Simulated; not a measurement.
# C8H15HfNO2: a spread of methods and bases

Aim: run C8H15HfNO2 under a spread of inputs, and see what each costs and gives.

Program: an electronic-structure code, Gaussian basis. Level of theory: the settings change from run to run. These are calculated values, not measurements.

### Step 1. The molecule

An earlier PBE0-D4 in a triple-zeta def2 set relaxation fixed the geometry. Hf takes a core potential in def2 sets; no spin-orbit term is included.

SMILES `C[O][Hf]1234([OH])([N](C)C)[C@H]5[C@@H]1[C@@H]2[C@@H]3[C@H]54`, 27 atoms, charge 0, spin multiplicity 1.

Atoms are counted from 1 here; the program's logs count them from 0.

Bond lengths: C1–O2 1.385 Å, C1–H13 1.098 Å, C1–H14 1.096 Å, C1–H15 1.096 Å, O2–Hf3 1.927 Å, Hf3–O4 1.976 Å, Hf3–N5 2.048 Å, Hf3–C8 2.528 Å, Hf3–C9 2.534 Å, Hf3–C10 2.555 Å, Hf3–C11 2.576 Å, Hf3–C12 2.561 Å, O4–H16 0.956 Å, N5–C6 1.440 Å, N5–C7 1.439 Å, C6–H17 1.101 Å, C6–H18 1.095 Å, C6–H19 1.103 Å and more. Angles: O2–C1–H13 111.4°, O2–C1–H14 110.8°, O2–C1–H15 110.5°, H13–C1–H14 108.1°, H13–C1–H15 108.0°, H14–C1–H15 107.9°, C1–O2–Hf3 159.4°, O2–Hf3–O4 109.7°, O2–Hf3–N5 101.1°, O2–Hf3–C8 141.6°, O2–Hf3–C9 121.8°, O2–Hf3–C10 91.8°, O2–Hf3–C11 89.1°, O2–Hf3–C12 116.2°, O4–Hf3–N5 104.0°, O4–Hf3–C8 91.5°, O4–Hf3–C9 123.2°, O4–Hf3–C10 137.4° and more.

### Step 2. B97M-V/def2-TZVP

The input, in.yaml:

```yaml
crystal:
  periodic: [false, false, false]
  atoms:
    - {symbol: C, position_ang: [0.161163, -1.667455, -2.860807]}
    - {symbol: O, position_ang: [-0.317220, -1.058150, -1.713223]}
    - {symbol: Hf, position_ang: [-0.414406, -0.511691, 0.132279]}
    - {symbol: O, position_ang: [-1.968181, -1.369263, 1.001260]}
    - {symbol: N, position_ang: [-0.974765, 1.448483, -0.064794]}
    - {symbol: C, position_ang: [-1.389995, 2.205720, 1.087459]}
    - {symbol: C, position_ang: [-0.822590, 2.276722, -1.231905]}
    - {symbol: C, position_ang: [0.904567, -0.567441, 2.288713]}
    - {symbol: C, position_ang: [1.635198, 0.259713, 1.406260]}
    - {symbol: C, position_ang: [2.129804, -0.551174, 0.363133]}
    - {symbol: C, position_ang: [1.715495, -1.880270, 0.607791]}
    - {symbol: C, position_ang: [0.960506, -1.890431, 1.795644]}
    - {symbol: H, position_ang: [1.203681, -1.988576, -2.738137]}
    - {symbol: H, position_ang: [-0.438942, -2.549026, -3.113540]}
    - {symbol: H, position_ang: [0.118249, -0.975295, -3.709809]}
    - {symbol: H, position_ang: [-2.893014, -1.341502, 0.762622]}
    - {symbol: H, position_ang: [-2.351479, 2.712260, 0.912897]}
    - {symbol: H, position_ang: [-1.525592, 1.556596, 1.958947]}
    - {symbol: H, position_ang: [-0.659180, 2.983829, 1.363115]}
    - {symbol: H, position_ang: [-1.762619, 2.790687, -1.485134]}
    - {symbol: H, position_ang: [-0.058853, 3.058671, -1.089557]}
    - {symbol: H, position_ang: [-0.530912, 1.675919, -2.095985]}
    - {symbol: H, position_ang: [0.390610, -0.248337, 3.184124]}
    - {symbol: H, position_ang: [1.778809, 1.325476, 1.505852]}
    - {symbol: H, position_ang: [2.714160, -0.213437, -0.480997]}
    - {symbol: H, position_ang: [1.924821, -2.734789, -0.019776]}
    - {symbol: H, position_ang: [0.470662, -2.747227, 2.233568]}
basis:
  gaussian: {orbitals: def2-TZVP}
hamiltonian: {xc: {name: B97M-V}}
output: {forces: true}
```

Command:

```console
$ dft run in.yaml --threads 11 --pin off --events-out ev --progress --plain --max-ram 166912MiB --backend cuda --devices 0, --max-vram 75GiB
```

Log:

```text
Functional definition: B97M-V
  name "B97M-V"
  cite "Mardirossian & Head-Gordon, J. Chem. Phys. 142, 074111 (2015) doi:10.1063/1.4907719"
  cite "Becke, J. Chem. Phys. 107, 8554 (1997) doi:10.1063/1.475007"
  cite "Vydrov & Van Voorhis, J. Chem. Phys. 133, 244103 (2010) doi:10.1063/1.3521275"
  # Of w^i u^j: cxij and so on, Table III.
  parameter cx00 = 1.000
  parameter cx01 = 1.308
  parameter cx02 = 1.901
  parameter cx10 = 0.416
  parameter cx11 = 3.070
  parameter css00 = 1.000
  parameter css02 = -1.855
  parameter css10 = -5.668
  parameter css32 = -20.497
  parameter css42 = -20.364
  parameter cos00 = 1.000
  parameter cos01 = 1.573
  parameter cos03 = -6.298
  parameter cos10 = 2.535
  parameter cos32 = -6.427
  parameter b = 6.0
  parameter c = 0.01
  gx(w, u) = cx00 + cx01*u + cx02*u^2 + (cx10 + cx11*u)*w
  gss(w, u) = css00 + css02*u^2 + css10*w + (css32*w^3 + css42*w^4)*u^2
  gos(w, u) = cos00 + cos01*u + cos03*u^3 + cos10*w + cos32*w^3*u^2
  exchange = spin_sum(e_x_unif_s*gx(b97_w, b97_u_x))
  correlation = spin_sum(e_c_pw_mod_same_spin*gss(b97_w, b97_u_same))
      + integral(e_c_pw_mod_opposite_spin*gos(b97_w_opposite, b97_u_opposite)) + vv10(b, c)
2902 factors; their error is unknown
mean field evaluation 1: about -15405.9219 eV, gradient 1.3e2 eV
mean field evaluation 2: about -15280.7207 eV, gradient 2.7e2 eV
mean field evaluation 4: about -15439.7631 eV, gradient 2.4e1 eV
mean field evaluation 8: about -15441.0098 eV, gradient 3.1e-1 eV
mean field evaluation 16: about -15440.9457 eV, gradient 2.9e-2 eV
mean field -15440.94570524 eV, -567.4442884186 hartree, gradient 7.1e-5 eV, S^2 0.000000; 0 other end points of the search recorded, 0 dependent functions left out
the calculation of the forces begins
reference -15440.94579899 eV, -567.4442918638 hartree; 49, 49 occupied and 422, 422 virtual orbitals, 2902 factors
Total energy: -15440.94579899 eV, -567.4442918638 hartree
Atom 0 at     0.161163    -1.667455    -2.860807 Å, force     0.032982    -0.069368    -0.151223 eV/Å
Atom 1 at    -0.317220    -1.058150    -1.713223 Å, force    -0.002352    -0.024214    -0.164083 eV/Å
Atom 2 at    -0.414406    -0.511691     0.132279 Å, force     0.147826    -0.101538     0.127465 eV/Å
Atom 3 at    -1.968181    -1.369263     1.001260 Å, force    -0.198449    -0.064475     0.056416 eV/Å
Atom 4 at    -0.974765     1.448483    -0.064794 Å, force    -0.077559     0.139129    -0.064448 eV/Å
Atom 5 at    -1.389995     2.205720     1.087459 Å, force    -0.026003     0.073499     0.029417 eV/Å
Atom 6 at    -0.822590     2.276722    -1.231905 Å, force    -0.013258     0.078534    -0.040468 eV/Å
Atom 7 at     0.904567    -0.567441     2.288713 Å, force    -0.057546     0.034130     0.073304 eV/Å
Atom 8 at     1.635198     0.259713     1.406260 Å, force     0.054262     0.067648     0.025917 eV/Å
Atom 9 at     2.129804    -0.551174     0.363133 Å, force     0.058073     0.030647    -0.054531 eV/Å
Atom 10 at     1.715495    -1.880270     0.607791 Å, force     0.023719    -0.072993    -0.023540 eV/Å
Atom 11 at     0.960506    -1.890431     1.795644 Å, force    -0.023420    -0.088157     0.029517 eV/Å
Atom 12 at     1.203681    -1.988576    -2.738137 Å, force    -0.143452     0.040638    -0.024225 eV/Å
Atom 13 at    -0.438942    -2.549026    -3.113540 Å, force     0.103093     0.137243     0.029911 eV/Å
Atom 14 at     0.118249    -0.975295    -3.709809 Å, force     0.012823    -0.116794     0.127455 eV/Å
Atom 15 at    -2.893014    -1.341502     0.762622 Å, force     0.072554    -0.007698     0.026639 eV/Å
Atom 16 at    -2.351479     2.712260     0.912897 Å, force     0.118821    -0.045152     0.030720 eV/Å
Atom 17 at    -1.525592     1.556596     1.958947 Å, force     0.027878     0.077304    -0.128047 eV/Å
Atom 18 at    -0.659180     2.983829     1.363115 Å, force    -0.088653    -0.071563    -0.022701 eV/Å
Atom 19 at    -1.762619     2.790687    -1.485134 Å, force     0.120489    -0.042807     0.023971 eV/Å
Atom 20 at    -0.058853     3.058671    -1.089557 Å, force    -0.094646    -0.073011    -0.027379 eV/Å
Atom 21 at    -0.530912     1.675919    -2.095985 Å, force    -0.041382     0.085157     0.136098 eV/Å
Atom 22 at     0.390610    -0.248337     3.184124 Å, force     0.083206    -0.051063    -0.149603 eV/Å
Atom 23 at     1.778809     1.325476     1.505852 Å, force    -0.030016    -0.174388    -0.019396 eV/Å
Atom 24 at     2.714160    -0.213437    -0.480997 Å, force    -0.100759    -0.054927     0.134240 eV/Å
Atom 25 at     1.924821    -2.734789    -0.019776 Å, force    -0.038961     0.143603     0.098388 eV/Å
Atom 26 at     0.470662    -2.747227     2.233568 Å, force     0.080731     0.150617    -0.079814 eV/Å
Dipole moment:     0.056631     0.038188    -0.203976 e Å
```

Run time: 3.7 s. Hardware: 1 × H100 with 11 threads of AMD EPYC 7R13, shared host; peak host memory 1.3 GiB.

Largest force 0.220 eV/Å, dipole 1.03 D.

### Step 3. RPA/x2c-TZVPPall

Set apart from the defaults: atoms shaken by 0.15 Å, the search for lower states set to full.

The input, in.yaml:

```yaml
crystal:
  periodic: [false, false, false]
  atoms:
    - {symbol: C, position_ang: [0.273439, -1.921073, -3.071083]}
    - {symbol: O, position_ang: [-0.006581, -0.933248, -1.776613]}
    - {symbol: Hf, position_ang: [-0.528878, -0.443348, 0.264389]}
    - {symbol: O, position_ang: [-1.893673, -1.276128, 1.125555]}
    - {symbol: N, position_ang: [-0.968222, 1.455943, 0.095316]}
    - {symbol: C, position_ang: [-1.346637, 2.004526, 1.199133]}
    - {symbol: C, position_ang: [-0.909370, 2.208014, -1.089189]}
    - {symbol: C, position_ang: [1.061089, -0.679939, 2.350447]}
    - {symbol: C, position_ang: [1.691774, 0.258402, 1.642694]}
    - {symbol: C, position_ang: [1.907881, -0.495669, 0.334991]}
    - {symbol: C, position_ang: [1.527241, -1.685717, 0.463752]}
    - {symbol: C, position_ang: [0.994365, -1.605849, 1.772990]}
    - {symbol: H, position_ang: [1.481896, -1.972251, -2.713492]}
    - {symbol: H, position_ang: [-0.307288, -2.705738, -2.979527]}
    - {symbol: H, position_ang: [-0.171858, -0.907007, -3.889946]}
    - {symbol: H, position_ang: [-2.839290, -1.301100, 0.800912]}
    - {symbol: H, position_ang: [-2.610612, 2.600818, 0.987537]}
    - {symbol: H, position_ang: [-1.329088, 1.699295, 2.263441]}
    - {symbol: H, position_ang: [-0.982274, 2.933569, 1.366418]}
    - {symbol: H, position_ang: [-1.731173, 2.999577, -1.646858]}
    - {symbol: H, position_ang: [-0.121264, 2.885722, -1.133964]}
    - {symbol: H, position_ang: [-0.482445, 1.642142, -2.220872]}
    - {symbol: H, position_ang: [0.095794, -0.273645, 3.108217]}
    - {symbol: H, position_ang: [1.890674, 1.547430, 1.539177]}
    - {symbol: H, position_ang: [2.848989, 0.049989, -0.356595]}
    - {symbol: H, position_ang: [1.973496, -2.865225, 0.075098]}
    - {symbol: H, position_ang: [0.539263, -2.806337, 2.220183]}
basis:
  gaussian: {orbitals: x2c-TZVPPall}
hamiltonian: {xc: {name: HF}}
correlation: {method: rpa}
scf: {lower_state_search: full}
```

Same command.

Log:

```text
Functional definition: HF
  name "HF"
  cite "Fock, Z. Phys. 61, 126 (1930) doi:10.1007/BF01340294"
  parent pbe
  exchange = exact_x
  correlation = 0
4073 factors; integrals over basis functions are off by at most 1.1e-3 eV
mean field evaluation 1: about -424232.8443 eV, gradient 8.7e1 eV
mean field evaluation 2: about -424233.3357 eV, gradient 8.6e1 eV
mean field evaluation 4: about -424249.5257 eV, gradient 9.7e0 eV
mean field evaluation 8: about -424249.7841 eV, gradient 8.9e-1 eV
mean field evaluation 16: about -424249.7874 eV, gradient 3.5e-6 eV
mean field evaluation 32: about -424249.7874 eV, gradient 2.8e-4 eV
mean field evaluation 64: about -424249.7874 eV, gradient 6.8e-4 eV
mean field -424249.78736637 eV, -15590.8921188797 hartree, gradient 3.5e-6 eV, S^2 0.000000; 3 other end points of the search recorded, 0 dependent functions left out
34 core orbitals not correlated: weight in the atoms' cores, before any rotation towards them, 1.000 or more for the frozen orbitals, at most 0.000 for the correlated occupied ones
reference -424249.78736637 eV, -15590.8921188797 hartree; 45, 45 occupied and 569, 569 virtual orbitals, 4073 factors
Total energy: -424329.45570499 eV, -15593.8198763229 hartree
Relativity: scalar
```

Run time: 10 s. Hardware: 1 × H100 with 11 threads of AMD EPYC 7R13, shared host; peak host memory 4.8 GiB.

### Step 4. B97/def2-TZVP

Options: atoms shaken by 0.08 Å, high accuracy.

The input, in.yaml:

```yaml
crystal:
  periodic: [false, false, false]
  atoms:
    - {symbol: C, position_ang: [0.033342, -1.554782, -2.831735]}
    - {symbol: O, position_ang: [-0.388101, -1.137515, -1.808505]}
    - {symbol: Hf, position_ang: [-0.464289, -0.630956, 0.401102]}
    - {symbol: O, position_ang: [-1.904776, -1.291626, 1.102948]}
    - {symbol: N, position_ang: [-0.904140, 1.297034, -0.131607]}
    - {symbol: C, position_ang: [-1.552599, 2.235104, 1.166175]}
    - {symbol: C, position_ang: [-0.854293, 2.242291, -1.028669]}
    - {symbol: C, position_ang: [0.938057, -0.467198, 2.129273]}
    - {symbol: C, position_ang: [1.520895, 0.246888, 1.544694]}
    - {symbol: C, position_ang: [2.172079, -0.440085, 0.391195]}
    - {symbol: C, position_ang: [1.786043, -1.842659, 0.690077]}
    - {symbol: C, position_ang: [0.985897, -1.818327, 1.781064]}
    - {symbol: H, position_ang: [1.281904, -1.889035, -2.838022]}
    - {symbol: H, position_ang: [-0.440769, -2.380130, -3.087706]}
    - {symbol: H, position_ang: [0.094051, -0.890637, -3.850244]}
    - {symbol: H, position_ang: [-2.828203, -1.342451, 0.844708]}
    - {symbol: H, position_ang: [-2.419214, 2.572086, 0.799857]}
    - {symbol: H, position_ang: [-1.394240, 1.456942, 1.981888]}
    - {symbol: H, position_ang: [-0.744454, 2.863767, 1.314663]}
    - {symbol: H, position_ang: [-1.695119, 2.896370, -1.456628]}
    - {symbol: H, position_ang: [-0.019133, 3.079213, -1.218684]}
    - {symbol: H, position_ang: [-0.642431, 1.764636, -1.993993]}
    - {symbol: H, position_ang: [0.253391, -0.265088, 3.248065]}
    - {symbol: H, position_ang: [1.861200, 1.292142, 1.553260]}
    - {symbol: H, position_ang: [2.645415, -0.254587, -0.577301]}
    - {symbol: H, position_ang: [2.018090, -2.612425, 0.065270]}
    - {symbol: H, position_ang: [0.374353, -2.920697, 2.273953]}
basis:
  gaussian: {orbitals: def2-TZVP}
hamiltonian: {xc: {name: B97}}
accuracy: high
output: {forces: true}
```

Same command.

Log:

```text
Functional definition: B97
  name "B97"
  cite "Becke, J. Chem. Phys. 107, 8554 (1997) doi:10.1063/1.475007"
  parameter cx = 0.1943
  parameter cx0 = 0.8094
  parameter cx1 = 0.5073
  parameter cx2 = 0.7481
  parameter css0 = 0.1737
  parameter css1 = 2.3487
  parameter css2 = -2.4868
  parameter cos0 = 0.9454
  parameter cos1 = 0.7471
  parameter cos2 = -4.5961
  exchange = spin_sum(e_x_unif_s*poly(b97_u_x, cx0, cx1, cx2)) + cx*exact_x
  correlation = spin_sum(e_c_pw_same_spin*poly(b97_u_same, css0, css1, css2))
      + integral(e_c_pw_opposite_spin*poly(b97_u_opposite, cos0, cos1, cos2))
8964 factors; integrals over basis functions are off by at most 4.1e-6 eV
mean field evaluation 1: about -15383.7942 eV, gradient 1.4e2 eV
mean field evaluation 2: about -15253.3362 eV, gradient 2.7e2 eV
mean field evaluation 4: about -15422.3771 eV, gradient 2.8e1 eV
mean field evaluation 8: about -15423.8516 eV, gradient 1.3e0 eV
mean field evaluation 16: about -15424.2994 eV, gradient 3.8e-3 eV
mean field -15424.29940733 eV, -566.8325482537 hartree, gradient 4.3e-8 eV, S^2 0.000000; 0 other end points of the search recorded, 0 dependent functions left out
the calculation of the forces begins
reference -15424.29941134 eV, -566.8325484010 hartree; 49, 49 occupied and 422, 422 virtual orbitals, 8964 factors
Total energy: -15424.29941134 eV, -566.8325484010 hartree
Atom 0 at     0.033342    -1.554782    -2.831735 Å, force     8.717511    -0.716579    -9.531607 eV/Å
Atom 1 at    -0.388101    -1.137515    -1.808505 Å, force    -4.170334     5.623200    12.759493 eV/Å
Atom 2 at    -0.464289    -0.630956     0.401102 Å, force     6.210171     3.444800    -9.412331 eV/Å
Atom 3 at    -1.904776    -1.291626     1.102948 Å, force    -7.717855    -3.239149     3.116115 eV/Å
Atom 4 at    -0.904140     1.297034    -0.131607 Å, force    -2.459418     0.349304     6.233418 eV/Å
Atom 5 at    -1.552599     2.235104     1.166175 Å, force     4.929834    -6.529751     0.462732 eV/Å
Atom 6 at    -0.854293     2.242291    -1.028669 Å, force     1.966884     4.388140    -8.470092 eV/Å
Atom 7 at     0.938057    -0.467198     2.129273 Å, force   -18.338751   -17.661798    24.049997 eV/Å
Atom 8 at     1.520895     0.246888     1.544694 Å, force    18.784788    21.070865   -18.976652 eV/Å
Atom 9 at     2.172079    -0.440085     0.391195 Å, force    -1.068862    -3.455158     0.944355 eV/Å
Atom 10 at     1.786043    -1.842659     0.690077 Å, force     1.341922     3.478631    -1.473932 eV/Å
Atom 11 at     0.985897    -1.818327     1.781064 Å, force    -2.187615    -6.289553     2.528370 eV/Å
Atom 12 at     1.281904    -1.889035    -2.838022 Å, force    -2.106397     0.437129     0.085076 eV/Å
Atom 13 at    -0.440769    -2.380130    -3.087706 Å, force    -2.077689    -4.624722    -2.238252 eV/Å
Atom 14 at     0.094051    -0.890637    -3.850244 Å, force    -0.509771    -0.469022     1.831985 eV/Å
Atom 15 at    -2.828203    -1.342451     0.844708 Å, force    -0.123481    -0.168142     0.424407 eV/Å
Atom 16 at    -2.419214     2.572086     0.799857 Å, force    -3.443492     1.186198    -0.643384 eV/Å
Atom 17 at    -1.394240     1.456942     1.981888 Å, force    -1.617500     1.328139    -0.236679 eV/Å
Atom 18 at    -0.744454     2.863767     1.314663 Å, force     1.067085     2.044925     0.223532 eV/Å
Atom 19 at    -1.695119     2.896370    -1.456628 Å, force    -0.372192    -0.916643     1.638133 eV/Å
Atom 20 at    -0.019133     3.079213    -1.218684 Å, force    -0.535084    -1.209244     1.822055 eV/Å
Atom 21 at    -0.642431     1.764636    -1.993993 Å, force     0.126248    -0.449622    -0.498551 eV/Å
Atom 22 at     0.253391    -0.265088     3.248065 Å, force     2.054450    -0.181809    -3.232166 eV/Å
Atom 23 at     1.861200     1.292142     1.553260 Å, force    -1.091450    -0.196651     0.733648 eV/Å
Atom 24 at     2.645415    -0.254587    -0.577301 Å, force    -0.006961     0.900980     0.702809 eV/Å
Atom 25 at     2.018090    -2.612425     0.065270 Å, force     0.574369    -2.220420    -1.523271 eV/Å
Atom 26 at     0.374353    -2.920697     2.273953 Å, force     2.053592     4.075952    -1.319211 eV/Å
Dipole moment:    -0.381354     0.002638     0.872875 e Å
```

Wall time 12 s (1 × H100 with 11 threads of AMD EPYC 7R13, shared host); peak host memory 2.7 GiB.

Largest force 35.024 eV/Å, dipole 4.58 D.

[end of part 1 of 2]
